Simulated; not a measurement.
# LaSi3Pt: elastic constants

This session takes LaSi3Pt and sets out to find the equilibrium cell, tighten the relaxation for response calculations and get the elastic tensor.

Computed with an electronic-structure code (DFT PBEsol, scalar-relativistic, plane waves, PAW, unless a step's input says otherwise).

**Measured values to compare with.**

Powder diffraction on polycrystalline material gives the cell. Rietveld refinement of X-ray data yields $a = 4.3467$ Å and $c = 9.6335$ Å [2]. A second study, which fitted both X-ray and neutron patterns, puts the room-temperature cell edges at 4.3474(2) Å for $a$ and 9.6368(6) Å for $c$, with a few impurity peaks present [1]. The two cells differ by 0.0007 Å in $a$ and 0.0033 Å in $c$, which is less than 0.1 % in either direction.

Specific heat, measured on an arc-melted and annealed polycrystal, shows a bulk superconducting transition at $T_c = 1.52(6)$ K [1]. A fit of $\gamma T + \beta T^3$ to the zero-field data above $T_c$ gives $\gamma = 4.41(4)$ mJ/(mol K$^2$) per formula unit and a Debye temperature of 344(2) K [1]. The latter reflects the low-temperature $T^3$ term, counted over all five atoms of the formula unit, and is not an average over the whole phonon spectrum. The authors find their data compatible with weakly coupled, fully gapped superconductivity [1].

Relative to a static band calculation, thermal expansion slightly enlarges the room-temperature cell, while electron-phonon coupling, estimated at $\lambda \sim 0.47$ [1], raises $\gamma$ by nearly half over its bare value.

Sources

[1] "Investigations of the superconducting states of noncentrosymmetric LaPdSi3 and LaPtSi3" (2014, arXiv:1402.4961)
[2] "Magnetic properties of EuPtSi$_3$ single crystals" (2009, arXiv:0910.3517)

Compared below:

From “Investigations of the superconducting states of noncentrosymmetric LaPdSi3 and LaPtSi3”, 2014, arxiv:1402.4961, for a powder of LaSi3Pt: debye temperature 344 ± 2 K.

“Magnetic properties of EuPtSi3 single crystals”, 2009, arxiv:0910.3517 reports, for a powder of LaSi3Pt: lattice constant a 4.3467 Å; lattice constant c 9.6335 Å.

How close the calculation comes is told below.

## (1) The system as given

It takes space group I4mm (No. 107, tetragonal). The conventional cell has a = 4.347 Å, b = 4.347 Å, c = 9.637 Å, α = 90.00°, β = 90.00°, γ = 90.00°. La (site symmetry 4mm) is surrounded by 12 Si at 3.15 to 3.34 Å and 5 Pt at 3.37 to 3.40 Å. Around Si (site symmetry 2mm) lie 2 Pt at 2.43 Å and 2 Si at 2.54 Å and 4 La at 3.15 to 3.34 Å. Si (site symmetry 4mm) has 1 Pt at 2.41 Å and 4 Si at 2.54 Å and 4 La at 3.22 Å as nearest neighbours. Around Pt (site symmetry 4mm) lie 5 Si at 2.41 to 2.43 Å.

As a file:

```cif
data_structure
_symmetry_space_group_name_H-M 'I4mm'
_symmetry_Int_Tables_number 107
_cell_length_a 4.3474
_cell_length_b 4.3474
_cell_length_c 9.6368
_cell_angle_alpha 90.000
_cell_angle_beta 90.000
_cell_angle_gamma 90.000
_cell_volume 182.13
loop_
_atom_site_label
_atom_site_type_symbol
_atom_site_symmetry_multiplicity
_atom_site_Wyckoff_symbol
_atom_site_fract_x
_atom_site_fract_y
_atom_site_fract_z
_atom_site_occupancy
La1 La 2 a 0.50000 0.50000 0.10047 1
Si1 Si 4 b 0.00000 0.50000 0.36429 1
Si2 Si 2 a 0.00000 0.00000 0.00029 1
Pt1 Pt 2 a 0.00000 0.00000 0.25076 1
```

## (2) Quick check of gap, pressure and forces

input.yaml reads:

```yaml
crystal:
  lattice:
    - [-2.1737, 2.1737, 4.8184]
    - [2.1737, -2.1737, 4.8184]
    - [2.1737, 2.1737, -4.8184]
  atoms:
    - { symbol: La, position: [0.60046875, 0.60046875, 0.0] }
    - { symbol: Si, position: [0.86429234, 0.36429234, 0.5] }
    - { symbol: Si, position: [0.36429234, 0.86429234, 0.5] }
    - { symbol: Si, position: [0.00028791, 0.00028791, 0.0] }
    - { symbol: Pt, position: [0.25075665, 0.25075665, 0.0] }
basis:
  ecutwfc: 420
kpoints:
  mp_grid: { grid: [6, 6, 6] }
hamiltonian:
  xc: pbesol
scf:
  occupations: { method: gaussian, width: 0.1 }
output:
  forces: true
  stress: true
  eigenvalues: true
```

Command:

```bash
$ dft run input.yaml --threads 2 --pin off --max-ram 5120MiB --backend cpu --events-out ev --progress --plain --runs-dir out
```

The program printed, cut to the lines that bear on the results:

```text
Warning: RAYON_NUM_THREADS=2 ignored (pool sized by the plan → 2); use --threads N
[...]
Pseudopotentials: kind: paw
Pseudopotential: La, paw, valence charge 11, recommended cutoff 420 eV (normal), La.paw
Pseudopotential: Si, paw, valence charge 4, recommended cutoff 420 eV (normal), Si.paw
Pseudopotential: Pt, paw, valence charge 18, recommended cutoff 420 eV (normal), Pt.paw
Functional definition: PBEsol
[...]
Crystal: 5 atoms, lattice volume = 91.067 Å³
Basis set: ecut = 420 eV, 1753 PW (Γ), exchange–correlation on 80×80×80 points (8 copies of the dense FFT grid, shifted against one another)
Bands: 26, of which v1, the nominal top of the filled ones, is band 21 counted from 1 (20 counted from 0)
[...]
SCF converged after 7 iterations
Free energy (F): -20414.149451 eV
[...]
E sigma→0 (E₀):  -20414.141429 eV
Entropy (-TS):   -0.016044 eV (-3.209 meV/atom)
Fermi energy:    13.432597 eV
[...]
--- Forces (eV/Å), atoms counted from 1 ---
  atom   1  La     0.00000000     0.00000000     0.10273512
  atom   2  Si    -0.00000000     0.00000000    -0.10932880
  atom   3  Si     0.00000000    -0.00000000    -0.10932880
  atom   4  Si     0.00000000    -0.00000000    -0.03468885
  atom   5  Pt     0.00000000     0.00000000     0.15060061
[...]
--- Stress (GPa, compression-positive) ---
       -1.716392       0.000000      -0.000000
        0.000000      -1.716392       0.000000
       -0.000000       0.000000      -1.557959
  P = ⅓ Tr σ = -1.6636 GPa (-16.636 kbar)
--- Band table (eV; the first three rows and the last of 30) ---
[... band rows left out ...]
[...]
```

It took 4.6 s on 2 threads of Arm Neoverse V1, shared host; peak memory 0.38 GiB.

From the probe: pressure -1.7 GPa, largest force 0.15 eV/Å, gap on this mesh none (metal). The gap decides the next run's mesh: 12×12×12 points.

(Continued in part 2 of 4.)
